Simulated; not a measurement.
**ZrSi+ (sextet): r2SCANh, BHLYP over a scan of the distance Zr1–Si2, def2-SVP**

Aim: run ZrSi+ (sextet) with these functionals over a scan of the distance Zr1–Si2, and hold them against the top wave-function level at the same points.

Program: an electronic-structure code, Gaussian basis. Level of theory: def2-SVP, all electrons in the functionals. These are calculated values, not measurements.

The runs, in order: r2SCANh, BHLYP, at 2.068 Å; 2.250 Å; 2.522 Å; 2.823 Å; 3.009 Å; 3.469 Å; 3.971 Å; 4.750 Å; 5.600 Å; 6.679 Å; 8.422 Å (not every functional at every point).

45 further runs of the same task are left out: 30 for a known fault of the program, 12 that didn't finish, 3 set aside as unsound or not needed.

### 1 What is computed

The geometry derives from a PBE0/def2-TZVP stationary point (not a proven minimum). One bond is set to the value named and the two fragments are kept rigid. No spin-orbit coupling is included. Elements past krypton take def2 core potentials.

2 atoms, charge 1, spin multiplicity 6.

Atoms are counted from 1 here; the program's logs count them from 0.

Bond lengths: Zr1–Si2 2.522 Å.

As a file:

```xyz
2
SiZr
Zr    0.0000    0.0000    0.0000
Si    0.0000    0.0000    2.5216
```

No dispersion term is added.

The geometry shown and the zero of energy belong to the point 2.522 Å. The yardstick, UCCSD(T), and other wave-function levels (R restricted, U unrestricted, valence and pair active spaces) come from earlier runs.

### 2 r2SCANh, 2.068 Å

in.yaml reads:

```yaml
crystal:
  periodic: [false, false, false]
  atoms:
    - {symbol: Zr, position_ang: [0.000000, 0.000000, 0.000000]}
    - {symbol: Si, position_ang: [0.000000, 0.000000, 2.068000]}
basis:
  gaussian: {orbitals: def2-SVP}
total_charge: 1
magnetization: {spin_polarized: true, initial_magnetization: 5}
hamiltonian: {xc: {name: r2SCANh}}
```

Run with:

```console
$ dft run in.yaml --threads 1 --pin off --events-out ev --progress --plain --max-ram 2393MiB
```

The program printed:

```text
Functional definition: r2SCANh
  name "r2SCANh"
  cite "Bursch, Neugebauer, Ehlert & Grimme, J. Chem. Phys. 156, 134105 (2022) doi:10.1063/5.0086040"
  cite "Furness, Kaplan, Ning, Perdew & Sun, J. Phys. Chem. Lett. 11, 8208 (2020) doi:10.1021/acs.jpclett.0c02405"
  cite "Furness, Kaplan, Ning, Perdew & Sun, J. Phys. Chem. Lett. 11, 9248 (2020) doi:10.1021/acs.jpclett.0c03077"
  parent r2scan
  parameter a = 0.1
  parameter k0 = 0.174
  parameter k1 = 0.065
  parameter a1 = 4.9479
  exchange = (1 - a)*r2scan_x(k0 = k0, k1 = k1, a1 = a1) + a*exact_x
  correlation = r2scan_c
496 factors; integrals over basis functions are off by at most 9.2e-4 eV
mean field evaluation 1: about -9137.9565 eV, gradient 2.2e1 eV
mean field evaluation 2: about -9136.2838 eV, gradient 2.6e1 eV
mean field evaluation 4: about -9141.1464 eV, gradient 1.4e0 eV
mean field evaluation 8: about -9141.1604 eV, gradient 2.4e-2 eV
mean field evaluation 16: about -9141.1604 eV, gradient 3.2e-5 eV
mean field -9141.16038347 eV, -335.9314479914 hartree, gradient 3.1e-5 eV, S^2 8.752291; 1 other end points of the search recorded, 0 dependent functions left out
reference -9141.16039951 eV, -335.9314485808 hartree; 15, 10 occupied and 34, 39 virtual orbitals, 496 factors
Total energy: -9141.16039951 eV, -335.9314485808 hartree
```

It took 6 s on 1 thread of Arm Neoverse V1, shared host.

From the report: ⟨S²⟩ of the determinant 8.752 (pure sextet: 8.75).

### 3 r2SCANh, 2.250 Å

in.yaml, as its differences from that of step 2:

```diff
@@ -4,3 +4,3 @@
     - {symbol: Zr, position_ang: [0.000000, 0.000000, 0.000000]}
-    - {symbol: Si, position_ang: [0.000000, 0.000000, 2.068000]}
+    - {symbol: Si, position_ang: [0.000000, 0.000000, 2.250000]}
 basis:
```

Launched as before.

The program printed, shortened:

```text
Functional definition: r2SCANh
  name "r2SCANh"
  cite "Bursch, Neugebauer, Ehlert & Grimme, J. Chem. Phys. 156, 134105 (2022) doi:10.1063/5.0086040"
  cite "Furness, Kaplan, Ning, Perdew & Sun, J. Phys. Chem. Lett. 11, 8208 (2020) doi:10.1021/acs.jpclett.0c02405"
  cite "Furness, Kaplan, Ning, Perdew & Sun, J. Phys. Chem. Lett. 11, 9248 (2020) doi:10.1021/acs.jpclett.0c03077"
  parent r2scan
[...]
496 factors; integrals over basis functions are off by at most 7.4e-4 eV
[...]
mean field -9142.47421077 eV, -335.9797302541 hartree, gradient 4.7e-6 eV, S^2 8.752285; 3 other end points of the search recorded, 0 dependent functions left out
reference -9142.47422866 eV, -335.9797309115 hartree; 15, 10 occupied and 34, 39 virtual orbitals, 496 factors
Total energy: -9142.47422866 eV, -335.9797309115 hartree
```

Wall time 7 s (1 thread of Arm Neoverse V1, shared host).

From the report: ⟨S²⟩ of the determinant 8.752 (pure sextet: 8.75).

### 4 r2SCANh, 2.522 Å

in.yaml, as its differences from that of step 3:

```diff
@@ -4,3 +4,3 @@
     - {symbol: Zr, position_ang: [0.000000, 0.000000, 0.000000]}
-    - {symbol: Si, position_ang: [0.000000, 0.000000, 2.250000]}
+    - {symbol: Si, position_ang: [0.000000, 0.000000, 2.521600]}
 basis:
```

Launched as before.

The program printed, shortened:

```text
Functional definition: r2SCANh
  name "r2SCANh"
  cite "Bursch, Neugebauer, Ehlert & Grimme, J. Chem. Phys. 156, 134105 (2022) doi:10.1063/5.0086040"
  cite "Furness, Kaplan, Ning, Perdew & Sun, J. Phys. Chem. Lett. 11, 8208 (2020) doi:10.1021/acs.jpclett.0c02405"
  cite "Furness, Kaplan, Ning, Perdew & Sun, J. Phys. Chem. Lett. 11, 9248 (2020) doi:10.1021/acs.jpclett.0c03077"
  parent r2scan
[...]
496 factors; integrals over basis functions are off by at most 1.0e-3 eV
[...]
mean field -9143.02652882 eV, -336.0000275681 hartree, gradient 1.5e-5 eV, S^2 8.752687; 4 other end points of the search recorded, 0 dependent functions left out
reference -9143.02654896 eV, -336.0000283081 hartree; 15, 10 occupied and 34, 39 virtual orbitals, 496 factors
Total energy: -9143.02654896 eV, -336.0000283081 hartree
```

It took 7.5 s on 1 thread of Arm Neoverse V1, shared host.

From the report: ⟨S²⟩ of the determinant 8.753 (pure sextet: 8.75).

### 5 r2SCANh, 2.823 Å

in.yaml, as its differences from that of step 4:

```diff
@@ -4,3 +4,3 @@
     - {symbol: Zr, position_ang: [0.000000, 0.000000, 0.000000]}
-    - {symbol: Si, position_ang: [0.000000, 0.000000, 2.521600]}
+    - {symbol: Si, position_ang: [0.000000, 0.000000, 2.823000]}
 basis:
```

The command is unchanged.

The program printed, shortened:

```text
Functional definition: r2SCANh
  name "r2SCANh"
  cite "Bursch, Neugebauer, Ehlert & Grimme, J. Chem. Phys. 156, 134105 (2022) doi:10.1063/5.0086040"
  cite "Furness, Kaplan, Ning, Perdew & Sun, J. Phys. Chem. Lett. 11, 8208 (2020) doi:10.1021/acs.jpclett.0c02405"
  cite "Furness, Kaplan, Ning, Perdew & Sun, J. Phys. Chem. Lett. 11, 9248 (2020) doi:10.1021/acs.jpclett.0c03077"
  parent r2scan
[...]
496 factors; integrals over basis functions are off by at most 7.3e-4 eV
[...]
mean field -9142.76024122 eV, -335.9902416795 hartree, gradient 5.5e-6 eV, S^2 8.753298; 2 other end points of the search recorded, 0 dependent functions left out
reference -9142.76026285 eV, -335.9902424744 hartree; 15, 10 occupied and 34, 39 virtual orbitals, 496 factors
Total energy: -9142.76026285 eV, -335.9902424744 hartree
```

Run time: 8.5 s. Hardware: 1 thread of Arm Neoverse V1, shared host.

From the report: ⟨S²⟩ of the determinant 8.753 (pure sextet: 8.75).

From 2.522 Å: +0.266 eV.

### 6 r2SCANh, 3.009 Å

in.yaml, as its differences from that of step 5:

```diff
@@ -4,3 +4,3 @@
     - {symbol: Zr, position_ang: [0.000000, 0.000000, 0.000000]}
-    - {symbol: Si, position_ang: [0.000000, 0.000000, 2.823000]}
+    - {symbol: Si, position_ang: [0.000000, 0.000000, 3.009000]}
 basis:
```

Launched as before.

The program printed, shortened:

```text
Functional definition: r2SCANh
  name "r2SCANh"
  cite "Bursch, Neugebauer, Ehlert & Grimme, J. Chem. Phys. 156, 134105 (2022) doi:10.1063/5.0086040"
  cite "Furness, Kaplan, Ning, Perdew & Sun, J. Phys. Chem. Lett. 11, 8208 (2020) doi:10.1021/acs.jpclett.0c02405"
  cite "Furness, Kaplan, Ning, Perdew & Sun, J. Phys. Chem. Lett. 11, 9248 (2020) doi:10.1021/acs.jpclett.0c03077"
  parent r2scan
[...]
496 factors; integrals over basis functions are off by at most 6.2e-4 eV
[...]
mean field -9142.43885208 eV, -335.9784308463 hartree, gradient 4.0e-6 eV, S^2 8.753602; 7 other end points of the search recorded, 0 dependent functions left out
reference -9142.43887424 eV, -335.9784316607 hartree; 15, 10 occupied and 34, 39 virtual orbitals, 496 factors
Total energy: -9142.43887424 eV, -335.9784316607 hartree
```

It took 30 s on 1 thread of Arm Neoverse V1, shared host.

From the report: ⟨S²⟩ of the determinant 8.754 (pure sextet: 8.75).

From 2.522 Å: +0.588 eV.

### 7 r2SCANh, 3.469 Å

in.yaml, as its differences from that of step 6:

```diff
@@ -4,3 +4,3 @@
     - {symbol: Zr, position_ang: [0.000000, 0.000000, 0.000000]}
-    - {symbol: Si, position_ang: [0.000000, 0.000000, 3.009000]}
+    - {symbol: Si, position_ang: [0.000000, 0.000000, 3.469000]}
 basis:
```

Same command.

The program printed, shortened:

```text
Functional definition: r2SCANh
  name "r2SCANh"
  cite "Bursch, Neugebauer, Ehlert & Grimme, J. Chem. Phys. 156, 134105 (2022) doi:10.1063/5.0086040"
  cite "Furness, Kaplan, Ning, Perdew & Sun, J. Phys. Chem. Lett. 11, 8208 (2020) doi:10.1021/acs.jpclett.0c02405"
  cite "Furness, Kaplan, Ning, Perdew & Sun, J. Phys. Chem. Lett. 11, 9248 (2020) doi:10.1021/acs.jpclett.0c03077"
  parent r2scan
[...]
496 factors; integrals over basis functions are off by at most 2.2e-4 eV
[...]
mean field -9141.66549491 eV, -335.9500104944 hartree, gradient 2.7e-6 eV, S^2 8.755375; 19 other end points of the search recorded, 0 dependent functions left out
reference -9141.66551693 eV, -335.9500113038 hartree; 15, 10 occupied and 34, 39 virtual orbitals, 496 factors
Total energy: -9141.66551693 eV, -335.9500113038 hartree
```

Wall time 98 s (1 thread of Arm Neoverse V1, shared host).

From the report: ⟨S²⟩ of the determinant 8.755 (pure sextet: 8.75).

From 2.522 Å: +1.361 eV.

### 8 r2SCANh, 3.971 Å

in.yaml, as its differences from that of step 7:

```diff
@@ -4,3 +4,3 @@
     - {symbol: Zr, position_ang: [0.000000, 0.000000, 0.000000]}
-    - {symbol: Si, position_ang: [0.000000, 0.000000, 3.469000]}
+    - {symbol: Si, position_ang: [0.000000, 0.000000, 3.971000]}
 basis:
```

Same command.

The program printed, shortened:

```text
Functional definition: r2SCANh
  name "r2SCANh"
  cite "Bursch, Neugebauer, Ehlert & Grimme, J. Chem. Phys. 156, 134105 (2022) doi:10.1063/5.0086040"
  cite "Furness, Kaplan, Ning, Perdew & Sun, J. Phys. Chem. Lett. 11, 8208 (2020) doi:10.1021/acs.jpclett.0c02405"
  cite "Furness, Kaplan, Ning, Perdew & Sun, J. Phys. Chem. Lett. 11, 9248 (2020) doi:10.1021/acs.jpclett.0c03077"
  parent r2scan
[...]
496 factors; integrals over basis functions are off by at most 2.8e-4 eV
[...]
mean field -9141.20034512 eV, -335.9329165550 hartree, gradient 2.6e-6 eV, S^2 8.757854; 19 other end points of the search recorded, 0 dependent functions left out
reference -9141.20036550 eV, -335.9329173041 hartree; 15, 10 occupied and 34, 39 virtual orbitals, 496 factors
Total energy: -9141.20036550 eV, -335.9329173041 hartree
```

Wall time 2.3 min (1 thread of Arm Neoverse V1, shared host).

From the report: ⟨S²⟩ of the determinant 8.758 (pure sextet: 8.75).

From 2.522 Å: +1.826 eV.

### 9 r2SCANh, 4.750 Å

in.yaml, as its differences from that of step 8:

```diff
@@ -4,3 +4,3 @@
     - {symbol: Zr, position_ang: [0.000000, 0.000000, 0.000000]}
-    - {symbol: Si, position_ang: [0.000000, 0.000000, 3.971000]}
+    - {symbol: Si, position_ang: [0.000000, 0.000000, 4.750000]}
 basis:
```

Launched as before.

The program printed, shortened:

```text
Functional definition: r2SCANh
  name "r2SCANh"
  cite "Bursch, Neugebauer, Ehlert & Grimme, J. Chem. Phys. 156, 134105 (2022) doi:10.1063/5.0086040"
  cite "Furness, Kaplan, Ning, Perdew & Sun, J. Phys. Chem. Lett. 11, 8208 (2020) doi:10.1021/acs.jpclett.0c02405"
  cite "Furness, Kaplan, Ning, Perdew & Sun, J. Phys. Chem. Lett. 11, 9248 (2020) doi:10.1021/acs.jpclett.0c03077"
  parent r2scan
[...]
496 factors; integrals over basis functions are off by at most 3.3e-4 eV
[...]
mean field -9140.89697433 eV, -335.9217678842 hartree, gradient 2.1e-6 eV, S^2 8.757553; 34 other end points of the search recorded, 0 dependent functions left out
reference -9140.89699576 eV, -335.9217686717 hartree; 15, 10 occupied and 34, 39 virtual orbitals, 496 factors
Total energy: -9140.89699576 eV, -335.9217686717 hartree
```

Run time: 3.4 min. Hardware: 1 thread of Arm Neoverse V1, shared host.

From the report: ⟨S²⟩ of the determinant 8.758 (pure sextet: 8.75).

From 2.522 Å: +2.130 eV.

### 10 r2SCANh, 5.600 Å

in.yaml, as its differences from that of step 9:

```diff
@@ -4,3 +4,3 @@
     - {symbol: Zr, position_ang: [0.000000, 0.000000, 0.000000]}
-    - {symbol: Si, position_ang: [0.000000, 0.000000, 4.750000]}
+    - {symbol: Si, position_ang: [0.000000, 0.000000, 5.600000]}
 basis:
```

Same command.

The program printed, shortened:

```text
Functional definition: r2SCANh
  name "r2SCANh"
  cite "Bursch, Neugebauer, Ehlert & Grimme, J. Chem. Phys. 156, 134105 (2022) doi:10.1063/5.0086040"
  cite "Furness, Kaplan, Ning, Perdew & Sun, J. Phys. Chem. Lett. 11, 8208 (2020) doi:10.1021/acs.jpclett.0c02405"
  cite "Furness, Kaplan, Ning, Perdew & Sun, J. Phys. Chem. Lett. 11, 9248 (2020) doi:10.1021/acs.jpclett.0c03077"
  parent r2scan
[...]
496 factors; integrals over basis functions are off by at most 3.1e-4 eV
[...]
mean field -9140.75358763 eV, -335.9164985199 hartree, gradient 2.3e-6 eV, S^2 8.757271; 29 other end points of the search recorded, 0 dependent functions left out
reference -9140.75360863 eV, -335.9164992919 hartree; 15, 10 occupied and 34, 39 virtual orbitals, 496 factors
Total energy: -9140.75360863 eV, -335.9164992919 hartree
```

Wall time 5.3 min (1 thread of Arm Neoverse V1, shared host).

From the report: ⟨S²⟩ of the determinant 8.757 (pure sextet: 8.75).

From 2.522 Å: +2.273 eV.

### 11 BHLYP, 2.068 Å

in.yaml reads:

```yaml
crystal:
  periodic: [false, false, false]
  atoms:
    - {symbol: Zr, position_ang: [0.000000, 0.000000, 0.000000]}
    - {symbol: Si, position_ang: [0.000000, 0.000000, 2.068000]}
basis:
  gaussian: {orbitals: def2-SVP}
total_charge: 1
magnetization: {spin_polarized: true, initial_magnetization: 5}
hamiltonian: {xc: {name: BHLYP}}
```

The command is unchanged.

The program printed:

```text
Functional definition: BHLYP
  name "BHLYP"
  cite "Becke, J. Chem. Phys. 98, 1372 (1993) doi:10.1063/1.464304"
  cite "Becke, Phys. Rev. A 38, 3098 (1988) doi:10.1103/PhysRevA.38.3098"
  cite "Lee, Yang & Parr, Phys. Rev. B 37, 785 (1988) doi:10.1103/PhysRevB.37.785"
  parameter a = 0.5
  exchange = (1 - a)*b88_x + a*exact_x
  correlation = lyp_c
496 factors; integrals over basis functions are off by at most 9.2e-4 eV
mean field evaluation 1: about -9137.3929 eV, gradient 1.7e1 eV
mean field evaluation 2: about -9138.3144 eV, gradient 1.2e1 eV
mean field evaluation 4: about -9139.1828 eV, gradient 8.5e-1 eV
mean field evaluation 8: about -9139.1958 eV, gradient 1.5e-2 eV
mean field evaluation 16: about -9139.1958 eV, gradient 4.2e-5 eV
mean field -9139.19578962 eV, -335.8592504993 hartree, gradient 4.2e-5 eV, S^2 8.752004; 1 other end points of the search recorded, 0 dependent functions left out
reference -9139.19591739 eV, -335.8592551945 hartree; 15, 10 occupied and 34, 39 virtual orbitals, 496 factors
Total energy: -9139.19591739 eV, -335.8592551945 hartree
```

It took 2.5 s on 1 thread of Arm Neoverse V1, shared host.

From the report: ⟨S²⟩ of the determinant 8.752 (pure sextet: 8.75).

### 12 BHLYP, 2.250 Å

in.yaml, as its differences from that of step 11:

```diff
@@ -4,3 +4,3 @@
     - {symbol: Zr, position_ang: [0.000000, 0.000000, 0.000000]}
-    - {symbol: Si, position_ang: [0.000000, 0.000000, 2.068000]}
+    - {symbol: Si, position_ang: [0.000000, 0.000000, 2.250000]}
 basis:
```

Same command.

The program printed:

```text
Functional definition: BHLYP
  name "BHLYP"
  cite "Becke, J. Chem. Phys. 98, 1372 (1993) doi:10.1063/1.464304"
  cite "Becke, Phys. Rev. A 38, 3098 (1988) doi:10.1103/PhysRevA.38.3098"
  cite "Lee, Yang & Parr, Phys. Rev. B 37, 785 (1988) doi:10.1103/PhysRevB.37.785"
  parameter a = 0.5
  exchange = (1 - a)*b88_x + a*exact_x
  correlation = lyp_c
496 factors; integrals over basis functions are off by at most 7.4e-4 eV
mean field evaluation 1: about -9139.0083 eV, gradient 1.5e1 eV
mean field evaluation 2: about -9139.8093 eV, gradient 1.0e1 eV
mean field evaluation 4: about -9140.4693 eV, gradient 8.6e-1 eV
mean field evaluation 8: about -9140.5082 eV, gradient 2.0e-2 eV
mean field evaluation 16: about -9140.5082 eV, gradient 2.4e-5 eV
mean field -9140.50823120 eV, -335.9074818375 hartree, gradient 2.4e-5 eV, S^2 8.751977; 3 other end points of the search recorded, 0 dependent functions left out
reference -9140.50836322 eV, -335.9074866894 hartree; 15, 10 occupied and 34, 39 virtual orbitals, 496 factors
Total energy: -9140.50836322 eV, -335.9074866894 hartree
```

Wall time 3.1 s (1 thread of Arm Neoverse V1, shared host).

From the report: ⟨S²⟩ of the determinant 8.752 (pure sextet: 8.75).

### 13 BHLYP, 2.522 Å

in.yaml, as its differences from that of step 12:

```diff
@@ -4,3 +4,3 @@
     - {symbol: Zr, position_ang: [0.000000, 0.000000, 0.000000]}
-    - {symbol: Si, position_ang: [0.000000, 0.000000, 2.250000]}
+    - {symbol: Si, position_ang: [0.000000, 0.000000, 2.521600]}
 basis:
```

The command is unchanged.

The program printed:

```text
Functional definition: BHLYP
  name "BHLYP"
  cite "Becke, J. Chem. Phys. 98, 1372 (1993) doi:10.1063/1.464304"
  cite "Becke, Phys. Rev. A 38, 3098 (1988) doi:10.1103/PhysRevA.38.3098"
  cite "Lee, Yang & Parr, Phys. Rev. B 37, 785 (1988) doi:10.1103/PhysRevB.37.785"
  parameter a = 0.5
  exchange = (1 - a)*b88_x + a*exact_x
  correlation = lyp_c
496 factors; integrals over basis functions are off by at most 1.0e-3 eV
mean field evaluation 1: about -9139.9443 eV, gradient 1.2e1 eV
mean field evaluation 2: about -9140.6648 eV, gradient 7.4e0 eV
mean field evaluation 4: about -9141.0062 eV, gradient 5.9e-1 eV
mean field evaluation 8: about -9141.0446 eV, gradient 1.2e-1 eV
mean field evaluation 16: about -9141.0458 eV, gradient 3.7e-4 eV
mean field evaluation 32: about -9140.2979 eV, gradient 3.6e0 eV
mean field -9141.04577833 eV, -335.9272363303 hartree, gradient 2.5e-5 eV, S^2 8.752146; 4 other end points of the search recorded, 0 dependent functions left out
reference -9141.04591533 eV, -335.9272413650 hartree; 15, 10 occupied and 34, 39 virtual orbitals, 496 factors
Total energy: -9141.04591533 eV, -335.9272413650 hartree
```

Run time: 3.9 s. Hardware: 1 thread of Arm Neoverse V1, shared host.

From the report: ⟨S²⟩ of the determinant 8.752 (pure sextet: 8.75).

### 14 BHLYP, 2.823 Å

in.yaml, as its differences from that of step 13:

```diff
@@ -4,3 +4,3 @@
     - {symbol: Zr, position_ang: [0.000000, 0.000000, 0.000000]}
-    - {symbol: Si, position_ang: [0.000000, 0.000000, 2.521600]}
+    - {symbol: Si, position_ang: [0.000000, 0.000000, 2.823000]}
 basis:
```

Same command.

The program printed:

```text
Functional definition: BHLYP
  name "BHLYP"
  cite "Becke, J. Chem. Phys. 98, 1372 (1993) doi:10.1063/1.464304"
  cite "Becke, Phys. Rev. A 38, 3098 (1988) doi:10.1103/PhysRevA.38.3098"
  cite "Lee, Yang & Parr, Phys. Rev. B 37, 785 (1988) doi:10.1103/PhysRevB.37.785"
  parameter a = 0.5
  exchange = (1 - a)*b88_x + a*exact_x
  correlation = lyp_c
496 factors; integrals over basis functions are off by at most 7.3e-4 eV
mean field evaluation 1: about -9139.6973 eV, gradient 1.1e1 eV
mean field evaluation 2: about -9139.8630 eV, gradient 9.8e0 eV
mean field evaluation 4: about -9140.6762 eV, gradient 1.4e0 eV
mean field evaluation 8: about -9140.7517 eV, gradient 7.5e-2 eV
mean field evaluation 16: about -9140.7523 eV, gradient 1.2e-3 eV
mean field evaluation 32: about -9140.6515 eV, gradient 7.8e-1 eV
mean field -9140.75234699 eV, -335.9164529273 hartree, gradient 6.9e-6 eV, S^2 8.752590; 3 other end points of the search recorded, 0 dependent functions left out
reference -9140.75248786 eV, -335.9164581042 hartree; 15, 10 occupied and 34, 39 virtual orbitals, 496 factors
Total energy: -9140.75248786 eV, -335.9164581042 hartree
```

Wall time 6 s (1 thread of Arm Neoverse V1, shared host).

From the report: ⟨S²⟩ of the determinant 8.753 (pure sextet: 8.75).

From 2.522 Å: +0.293 eV.

### 15 BHLYP, 3.009 Å

in.yaml, as its differences from that of step 14:

```diff
@@ -4,3 +4,3 @@
     - {symbol: Zr, position_ang: [0.000000, 0.000000, 0.000000]}
-    - {symbol: Si, position_ang: [0.000000, 0.000000, 2.823000]}
+    - {symbol: Si, position_ang: [0.000000, 0.000000, 3.009000]}
 basis:
```

The command is unchanged.

The program printed, shortened:

```text
Functional definition: BHLYP
  name "BHLYP"
  cite "Becke, J. Chem. Phys. 98, 1372 (1993) doi:10.1063/1.464304"
  cite "Becke, Phys. Rev. A 38, 3098 (1988) doi:10.1103/PhysRevA.38.3098"
  cite "Lee, Yang & Parr, Phys. Rev. B 37, 785 (1988) doi:10.1103/PhysRevB.37.785"
[...]
496 factors; integrals over basis functions are off by at most 6.2e-4 eV
[...]
mean field -9140.42859694 eV, -335.9045553327 hartree, gradient 2.2e-6 eV, S^2 8.753502; 7 other end points of the search recorded, 0 dependent functions left out
reference -9140.42873980 eV, -335.9045605825 hartree; 15, 10 occupied and 34, 39 virtual orbitals, 496 factors
Total energy: -9140.42873980 eV, -335.9045605825 hartree
```

It took 13 s on 1 thread of Arm Neoverse V1, shared host.

From the report: ⟨S²⟩ of the determinant 8.754 (pure sextet: 8.75).

From 2.522 Å: +0.617 eV.

### 16 BHLYP, 3.469 Å

in.yaml, as its differences from that of step 15:

```diff
@@ -4,3 +4,3 @@
     - {symbol: Zr, position_ang: [0.000000, 0.000000, 0.000000]}
-    - {symbol: Si, position_ang: [0.000000, 0.000000, 3.009000]}
+    - {symbol: Si, position_ang: [0.000000, 0.000000, 3.469000]}
 basis:
```

Launched as before.

The program printed, shortened:

```text
Functional definition: BHLYP
  name "BHLYP"
  cite "Becke, J. Chem. Phys. 98, 1372 (1993) doi:10.1063/1.464304"
  cite "Becke, Phys. Rev. A 38, 3098 (1988) doi:10.1103/PhysRevA.38.3098"
  cite "Lee, Yang & Parr, Phys. Rev. B 37, 785 (1988) doi:10.1103/PhysRevB.37.785"
[...]
496 factors; integrals over basis functions are off by at most 2.2e-4 eV
[...]
mean field -9139.89389687 eV, -335.8849054672 hartree, gradient 5.2e-6 eV, S^2 8.755389; 8 other end points of the search recorded, 0 dependent functions left out
reference -9139.89403910 eV, -335.8849106941 hartree; 15, 10 occupied and 34, 39 virtual orbitals, 496 factors
Total energy: -9139.89403910 eV, -335.8849106941 hartree
```

It took 33 s on 1 thread of Arm Neoverse V1, shared host.

From the report: ⟨S²⟩ of the determinant 8.755 (pure sextet: 8.75).

From 2.522 Å: +1.152 eV.

(Part 1 of 2 ends here.)
